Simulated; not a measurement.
# C3H5ClTe: single points with varied inputs

Aim: run C3H5ClTe under a spread of inputs, and see what each costs and gives.

The runs use an electronic-structure code, Gaussian basis; the settings change from run to run.

2 further runs of the same task are left out: 2 for a known fault of the program.

### 1 The geometry

The geometry comes from an earlier relaxation with PBE0-D4 in a triple-zeta def2 set; it is a stationary point, not always the lowest conformer. Te takes a core potential in def2 sets; no spin-orbit term is included.

SMILES `ClC1([TeH])CC1`, 10 atoms, charge 0, spin multiplicity 1.

Atoms are counted from 1 here; the program's logs count them from 0.

Bond lengths: Cl1–C2 1.762 Å, C2–Te3 2.120 Å, C2–C4 1.497 Å, C2–C5 1.494 Å, Te3–H6 1.659 Å, C4–C5 1.500 Å, C4–H7 1.083 Å, C4–H8 1.082 Å, C5–H9 1.083 Å, C5–H10 1.082 Å. Angles: Cl1–C2–Te3 115.5°, Cl1–C2–C4 116.4°, Cl1–C2–C5 116.2°, Te3–C2–C4 117.3°, Te3–C2–C5 120.0°, C4–C2–C5 60.2°, C2–Te3–H6 93.4°, C2–C4–C5 59.8°, C2–C4–H7 118.3°, C2–C4–H8 116.3°, C5–C4–H7 118.6°, C5–C4–H8 117.8°, H7–C4–H8 115.0°, C2–C5–C4 60.0°, C2–C5–H9 116.3°, C2–C5–H10 117.8°, C4–C5–H9 117.6°, C4–C5–H10 118.7° and more.

As a file:

```mol
C3H5ClTe
  3D, bonds by distance, orders not assigned

 10 10  0  0  0  0  0  0  0  0999 V2000
   -2.1250    0.5621    0.1931 Cl  0  0
   -0.5334   -0.1545   -0.0465 C   0  0
   -0.4840   -1.8757   -1.2837 Te  0  0
    0.3910   -0.1287    1.1307 C   0  0
    0.6250    0.7895   -0.0320 C   0  0
   -0.6882   -1.0002   -2.6777 H   0  0
    1.0629   -0.9660    1.2742 H   0  0
   -0.0054    0.3013    2.0415 H   0  0
    0.3877    1.8375    0.1014 H   0  0
    1.4527    0.5834   -0.6981 H   0  0
  1  2  8  0
  2  3  8  0
  2  4  8  0
  4  5  8  0
  3  6  8  0
  4  7  8  0
  4  8  8  0
  5  9  8  0
  5 10  8  0
  2  5  8  0
M  END
```

### 2 revPBE/def2-SVPD

Options: atoms shaken by 0.08 Å.

Input file in.yaml:

```yaml
crystal:
  periodic: [false, false, false]
  atoms:
    - {symbol: Cl, position_ang: [-2.233767, 0.626754, 0.326571]}
    - {symbol: C, position_ang: [-0.543162, -0.249906, 0.008553]}
    - {symbol: Te, position_ang: [-0.436648, -1.907282, -1.373591]}
    - {symbol: C, position_ang: [0.447311, -0.103311, 1.106783]}
    - {symbol: C, position_ang: [0.637411, 0.912822, 0.000862]}
    - {symbol: H, position_ang: [-0.791745, -0.983106, -2.569036]}
    - {symbol: H, position_ang: [1.169496, -0.962265, 1.388261]}
    - {symbol: H, position_ang: [0.013445, 0.387971, 2.000972]}
    - {symbol: H, position_ang: [0.445540, 1.812863, -0.022884]}
    - {symbol: H, position_ang: [1.369282, 0.596900, -0.788684]}
basis:
  gaussian: {orbitals: def2-SVPD}
hamiltonian: {xc: {name: revPBE}}
output: {forces: true}
```

Launch:

```console
$ dft run in.yaml --threads 4 --pin off --events-out ev --progress --plain --max-ram 10444MiB
```

What it wrote, cut to the lines that bear on the results:

```text
Functional definition: revPBE
  name "revPBE"
  cite "Zhang & Yang, Phys. Rev. Lett. 80, 890 (1998) doi:10.1103/PhysRevLett.80.890"
  cite "Perdew, Burke & Ernzerhof, Phys. Rev. Lett. 77, 3865 (1996) doi:10.1103/PhysRevLett.77.3865"
[...]
1483 factors; their error is unknown
[...]
mean field -22997.78677823 eV, -845.1530756402 hartree, gradient 1.0e-5 eV, S^2 0.000000; 0 other end points of the search recorded, 0 dependent functions left out
[...]
reference -22997.78686193 eV, -845.1530787163 hartree; 32, 32 occupied and 130, 130 virtual orbitals, 1483 factors
Total energy: -22997.78686193 eV, -845.1530787163 hartree
Atom 0 at    -2.233767     0.626754     0.326571 Å, force     1.004057    -0.983744    -0.186541 eV/Å
Atom 1 at    -0.543162    -0.249906     0.008553 Å, force     0.117026     2.548470    -0.331345 eV/Å
Atom 2 at    -0.436648    -1.907282    -1.373591 Å, force     0.371095    -1.346687     2.282073 eV/Å
Atom 3 at     0.447311    -0.103311     1.106783 Å, force     0.372519    -0.175629     1.636757 eV/Å
Atom 4 at     0.637411     0.912822     0.000862 Å, force     2.119718   -12.702145    -1.744280 eV/Å
Atom 5 at    -0.791745    -0.983106    -2.569036 Å, force    -0.601608     1.559210    -2.155295 eV/Å
Atom 6 at     1.169496    -0.962265     1.388261 Å, force    -0.749142     1.301145    -0.616071 eV/Å
Atom 7 at     0.013445     0.387971     2.000972 Å, force     0.115605    -0.416618     0.078669 eV/Å
Atom 8 at     0.445540     1.812863    -0.022884 Å, force    -2.553217     9.847066     0.479500 eV/Å
Atom 9 at     1.369282     0.596900    -0.788684 Å, force    -0.196053     0.368931     0.556532 eV/Å
Dipole moment:     0.446799    -0.103067    -0.057215 e Å
```

Wall time 1.2 s (4 threads of Intel Xeon 6975P-C, shared host).

Largest force 12.995 eV/Å, dipole 2.22 D.

### 3 CAM-B3LYP/STO-3G

Set apart from the defaults: finite nuclei, D3(BJ) dispersion.

Input file in.yaml:

```yaml
crystal:
  periodic: [false, false, false]
  atoms:
    - {symbol: Cl, position_ang: [-2.125047, 0.562109, 0.193075]}
    - {symbol: C, position_ang: [-0.533443, -0.154548, -0.046470]}
    - {symbol: Te, position_ang: [-0.484016, -1.875678, -1.283657]}
    - {symbol: C, position_ang: [0.391027, -0.128669, 1.130694]}
    - {symbol: C, position_ang: [0.624955, 0.789543, -0.032049]}
    - {symbol: H, position_ang: [-0.688235, -1.000197, -2.677684]}
    - {symbol: H, position_ang: [1.062935, -0.965967, 1.274231]}
    - {symbol: H, position_ang: [-0.005367, 0.301312, 2.041531]}
    - {symbol: H, position_ang: [0.387697, 1.837532, 0.101414]}
    - {symbol: H, position_ang: [1.452693, 0.583364, -0.698086]}
basis:
  gaussian: {orbitals: STO-3G, nuclear_model: gaussian}
hamiltonian: {xc: {name: CAM-B3LYP}, dispersion: d3bj}
output: {forces: true}
```

Launched as before.

What it wrote, cut to the lines that bear on the results:

```text
Functional definition: CAM-B3LYP
  name "CAM-B3LYP"
  cite "Yanai, Tew & Handy, Chem. Phys. Lett. 393, 51 (2004) doi:10.1016/j.cplett.2004.06.011"
  cite "Iikura, Tsuneda, Yanai & Hirao, J. Chem. Phys. 115, 3540 (2001) doi:10.1063/1.1383587"
  cite "Becke, Phys. Rev. A 38, 3098 (1988) doi:10.1103/PhysRevA.38.3098"
  cite "Lee, Yang & Parr, Phys. Rev. B 37, 785 (1988) doi:10.1103/PhysRevB.37.785"
  cite "Vosko, Wilk & Nusair, Can. J. Phys. 58, 1200 (1980) doi:10.1139/p80-159"
[...]
  # Exact exchange under (alpha + beta erf(omega r))/r, Becke's under what is left of 1/r.
[...]
669 factors; integrals over basis functions are off by at most 4.6e-5 eV
207 factors; integrals over basis functions are off by at most 1.7e-6 eV
[...]
Atom 0 at    -2.125047     0.562109     0.193075 Å, force    -1.837340     0.961575     0.349037 eV/Å
Atom 1 at    -0.533443    -0.154548    -0.046470 Å, force     0.176513    -1.905610    -1.221453 eV/Å
Atom 2 at    -0.484016    -1.875678    -1.283657 Å, force    -0.013772    -0.020841    -0.538020 eV/Å
Atom 3 at     0.391027    -0.128669     1.130694 Å, force     0.374643    -0.087138     0.994337 eV/Å
Atom 4 at     0.624955     0.789543    -0.032049 Å, force     0.697652     0.876090    -0.254366 eV/Å
Atom 5 at    -0.688235    -1.000197    -2.677684 Å, force     0.030656    -0.171348     0.350941 eV/Å
Atom 6 at     1.062935    -0.965967     1.274231 Å, force     0.217966    -0.301800     0.104597 eV/Å
Atom 7 at    -0.005367     0.301312     2.041531 Å, force    -0.036235     0.197433     0.410071 eV/Å
Atom 8 at     0.387697     1.837532     0.101414 Å, force     0.027727     0.441630     0.052986 eV/Å
Atom 9 at     1.452693     0.583364    -0.698086 Å, force     0.362190     0.010010    -0.248129 eV/Å
Dipole moment:     0.395505     0.108035    -0.115013 e Å
```

Run time: 0.85 s. Hardware: 4 threads of Intel Xeon 6975P-C, shared host.

Largest force 2.270 eV/Å, dipole 2.05 D.

### 4 MP2/def2-TZVPP

This run has atoms shaken by 0.03 Å, the search for lower states set to off.

Input file in.yaml:

```yaml
crystal:
  periodic: [false, false, false]
  atoms:
    - {symbol: Cl, position_ang: [-2.119331, 0.583973, 0.182286]}
    - {symbol: C, position_ang: [-0.556335, -0.223668, -0.005892]}
    - {symbol: Te, position_ang: [-0.497310, -1.814365, -1.329996]}
    - {symbol: C, position_ang: [0.391884, -0.128928, 1.133255]}
    - {symbol: C, position_ang: [0.585615, 0.791899, -0.005359]}
    - {symbol: H, position_ang: [-0.644614, -0.986536, -2.682490]}
    - {symbol: H, position_ang: [1.028593, -1.012780, 1.299193]}
    - {symbol: H, position_ang: [0.020789, 0.312914, 2.093071]}
    - {symbol: H, position_ang: [0.449414, 1.839593, 0.124078]}
    - {symbol: H, position_ang: [1.458573, 0.584080, -0.711979]}
basis:
  gaussian: {orbitals: def2-TZVPP}
hamiltonian: {xc: {name: HF}}
correlation: {method: mp2}
scf: {lower_state_search: off}
output: {forces: true}
```

Same command.

What it wrote, cut to the lines that bear on the results:

```text
Functional definition: HF
  name "HF"
  cite "Fock, Z. Phys. 61, 126 (1930) doi:10.1007/BF01340294"
  parent pbe
[...]
1682 factors; integrals over basis functions are off by at most 1.1e-3 eV
[...]
mean field -22939.27553621 eV, -843.0028271562 hartree, gradient 2.0e-6 eV, S^2 0.000000; 0 other end points of the search recorded, 0 dependent functions left out
12 core orbitals not correlated: weight in the atoms' cores, before any rotation towards them, 1.000 or more for the frozen orbitals, at most 0.000 for the correlated occupied ones
reference -22939.27553621 eV, -843.0028271562 hartree; 20, 20 occupied and 223, 223 virtual orbitals, 1682 factors
second order -31.68704256 eV of doubles, -0.00000000 eV of singles
[...]
Total energy: -22970.96257877 eV, -844.1673044922 hartree
Atom 0 at    -2.119331     0.583973     0.182286 Å, force    -0.194203    -0.226475     0.192950 eV/Å
Atom 1 at    -0.556335    -0.223668    -0.005892 Å, force    -0.297696     1.963419    -0.553036 eV/Å
Atom 2 at    -0.497310    -1.814365    -1.329996 Å, force     0.168887    -1.273371     0.691458 eV/Å
Atom 3 at     0.391884    -0.128928     1.133255 Å, force     0.032664    -0.838257     2.299397 eV/Å
Atom 4 at     0.585615     0.791899    -0.005359 Å, force     2.386106    -1.149654    -1.921556 eV/Å
Atom 5 at    -0.644614    -0.986536    -2.682490 Å, force    -0.088227     0.715191    -0.632436 eV/Å
Atom 6 at     1.028593    -1.012780     1.299193 Å, force    -0.117948     0.738426    -0.212314 eV/Å
Atom 7 at     0.020789     0.312914     2.093071 Å, force     0.201955    -0.511112    -1.146991 eV/Å
Atom 8 at     0.449414     1.839593     0.124078 Å, force    -0.683523     0.429772     0.175419 eV/Å
Atom 9 at     1.458573     0.584080    -0.711979 Å, force    -1.408014     0.152060     1.107109 eV/Å
Dipole moment:     0.348517     0.033402     0.026883 e Å
Checks for a lower state left out: starts, cluster_reference, orbital_swaps, neighbouring_geometries, increment
```

Wall time 8 s (4 threads of Intel Xeon 6975P-C, shared host); peak memory 0.84 GiB.

Largest force 3.272 eV/Å, dipole 1.69 D.

### 5 r2SCAN/def2-SVP

This run has charge +1, multiplicity 2, restricted open-shell orbitals, atoms shaken by 0.03 Å, rVV10 dispersion, relativity set to scalar, the search for lower states set to full.

Input file in.yaml:

```yaml
crystal:
  periodic: [false, false, false]
  atoms:
    - {symbol: Cl, position_ang: [-2.058418, 0.564554, 0.200550]}
    - {symbol: C, position_ang: [-0.496658, -0.155492, -0.013402]}
    - {symbol: Te, position_ang: [-0.501007, -1.933802, -1.319592]}
    - {symbol: C, position_ang: [0.409520, -0.143901, 1.110095]}
    - {symbol: C, position_ang: [0.610679, 0.767927, -0.027626]}
    - {symbol: H, position_ang: [-0.704353, -1.003249, -2.671663]}
    - {symbol: H, position_ang: [1.065522, -0.952082, 1.296577]}
    - {symbol: H, position_ang: [-0.021991, 0.301507, 1.990087]}
    - {symbol: H, position_ang: [0.432831, 1.820233, 0.106275]}
    - {symbol: H, position_ang: [1.529258, 0.606316, -0.721571]}
basis:
  gaussian: {orbitals: def2-SVP}
total_charge: 1
magnetization: {spin_polarized: false, initial_magnetization: 1}
hamiltonian: {xc: {name: r2SCAN}, dispersion: rvv10, pseudopotentials: {relativity: scalar}}
scf: {lower_state_search: full}
```

The command is unchanged.

What it wrote, cut to the lines that bear on the results:

```text
Functional definition: r2SCAN+rVV10
  name "r2SCAN+rVV10"
  cite "Furness, Kaplan, Ning, Perdew & Sun, J. Phys. Chem. Lett. 11, 8208 (2020) doi:10.1021/acs.jpclett.0c02405"
  cite "Furness, Kaplan, Ning, Perdew & Sun, J. Phys. Chem. Lett. 11, 9248 (2020) doi:10.1021/acs.jpclett.0c03077"
  cite "Vydrov & Van Voorhis, J. Chem. Phys. 133, 244103 (2010) doi:10.1063/1.3521275"
  cite "Sabatini, Gorni & de Gironcoli, Phys. Rev. B 87, 041108(R) (2013) doi:10.1103/PhysRevB.87.041108"
  cite "Ning et al., Phys. Rev. B 106, 075422 (2022) doi:10.1103/PhysRevB.106.075422"
  parent "r2scan"
[...]
1279 factors; their error is unknown
[...]
mean field -23024.67767561 eV, -846.1412978917 hartree, gradient 1.8e-5 eV, S^2 0.750000; 10 other end points of the search recorded, 0 dependent functions left out
reference -23024.67768594 eV, -846.1412982713 hartree; 32, 31 occupied and 79, 80 virtual orbitals, 1279 factors
Total energy: -23024.67768594 eV, -846.1412982713 hartree
Relativity: scalar
```

It took 12 s on 4 threads of Intel Xeon 6975P-C, shared host; peak memory 0.39 GiB.

### 6 B2GP-PLYP/def2-mTZVPP

Options: coordinates scaled by 1.05, the search for lower states set to off.

Input file in.yaml:

```yaml
crystal:
  periodic: [false, false, false]
  atoms:
    - {symbol: Cl, position_ang: [-2.231299, 0.590214, 0.202729]}
    - {symbol: C, position_ang: [-0.560115, -0.162276, -0.048793]}
    - {symbol: Te, position_ang: [-0.508217, -1.969462, -1.347840]}
    - {symbol: C, position_ang: [0.410578, -0.135102, 1.187228]}
    - {symbol: C, position_ang: [0.656203, 0.829021, -0.033651]}
    - {symbol: H, position_ang: [-0.722647, -1.050207, -2.811568]}
    - {symbol: H, position_ang: [1.116082, -1.014265, 1.337942]}
    - {symbol: H, position_ang: [-0.005635, 0.316378, 2.143607]}
    - {symbol: H, position_ang: [0.407082, 1.929408, 0.106485]}
    - {symbol: H, position_ang: [1.525327, 0.612532, -0.732991]}
basis:
  gaussian: {orbitals: def2-mTZVPP}
hamiltonian: {xc: {name: B2GP-PLYP}}
scf: {lower_state_search: off}
```

Launched as before.

What it wrote, cut to the lines that bear on the results:

```text
Functional definition: B2GP-PLYP
  name "B2GP-PLYP"
  cite "Karton, Tarnopolsky, Lamère, Schatz & Martin, J. Phys. Chem. A 112, 12868 (2008) doi:10.1021/jp801805p"
  cite "Becke, Phys. Rev. A 38, 3098 (1988) doi:10.1103/PhysRevA.38.3098"
  cite "Lee, Yang & Parr, Phys. Rev. B 37, 785 (1988) doi:10.1103/PhysRevB.37.785"
[...]
1421 factors; integrals over basis functions are off by at most 1.2e-3 eV
[...]
mean field -22980.23386372 eV, -844.5080179296 hartree, gradient 6.6e-6 eV, S^2 0.000000; 0 other end points of the search recorded, 0 dependent functions left out
12 core orbitals not correlated: weight in the atoms' cores, before any rotation towards them, 1.000 or more for the frozen orbitals, at most 0.000 for the correlated occupied ones
reference -22980.23399342 eV, -844.5080226963 hartree; 20, 20 occupied and 113, 113 virtual orbitals, 1421 factors
second order -24.23861919 eV of doubles, -0.00000000 eV of singles
Total energy: -22988.95989633 eV, -844.8286937136 hartree
Checks for a lower state left out: stability, starts, cluster_reference, orbital_swaps, neighbouring_geometries, increment
```

Run time: 1.7 s. Hardware: 4 threads of Intel Xeon 6975P-C, shared host; peak memory 0.34 GiB.

### 7 The runs in one table

```tsv
level	charge	multiplicity	geometry	functions	energy (eV)	time
revPBE/def2-SVPD	0	1	shaken	162	-22997.787	1.2 s
CAM-B3LYP/STO-3G	0	1	relaxed	56	-193755.070	0.85 s
MP2/def2-TZVPP	0	1	shaken	255	-22970.963	8 s
r2SCAN/def2-SVP	1	2	shaken	111	-23024.678	12 s
B2GP-PLYP/def2-mTZVPP	0	1	scaled	145	-22988.960	1.7 s
```

### 8 Results

```
quantity                     value
    runs                         5
quickest  CAM-B3LYP/STO-3G, 0.85 s
 slowest     r2SCAN/def2-SVP, 12 s
```

What this shows: The runs differ in state or geometry as well as level, so their energies can't be set against each other. Run time spans a factor of 14, from CAM-B3LYP/STO-3G to r2SCAN/def2-SVP. The jobs differ in tasks and options as well as level. At the PBE0-D4/def2-TZVP geometry and in the same state, runs without warnings or point charges leave forces up to 2.27 eV/Å (CAM-B3LYP/STO-3G), against 13.0 eV/Å where the atoms were moved.
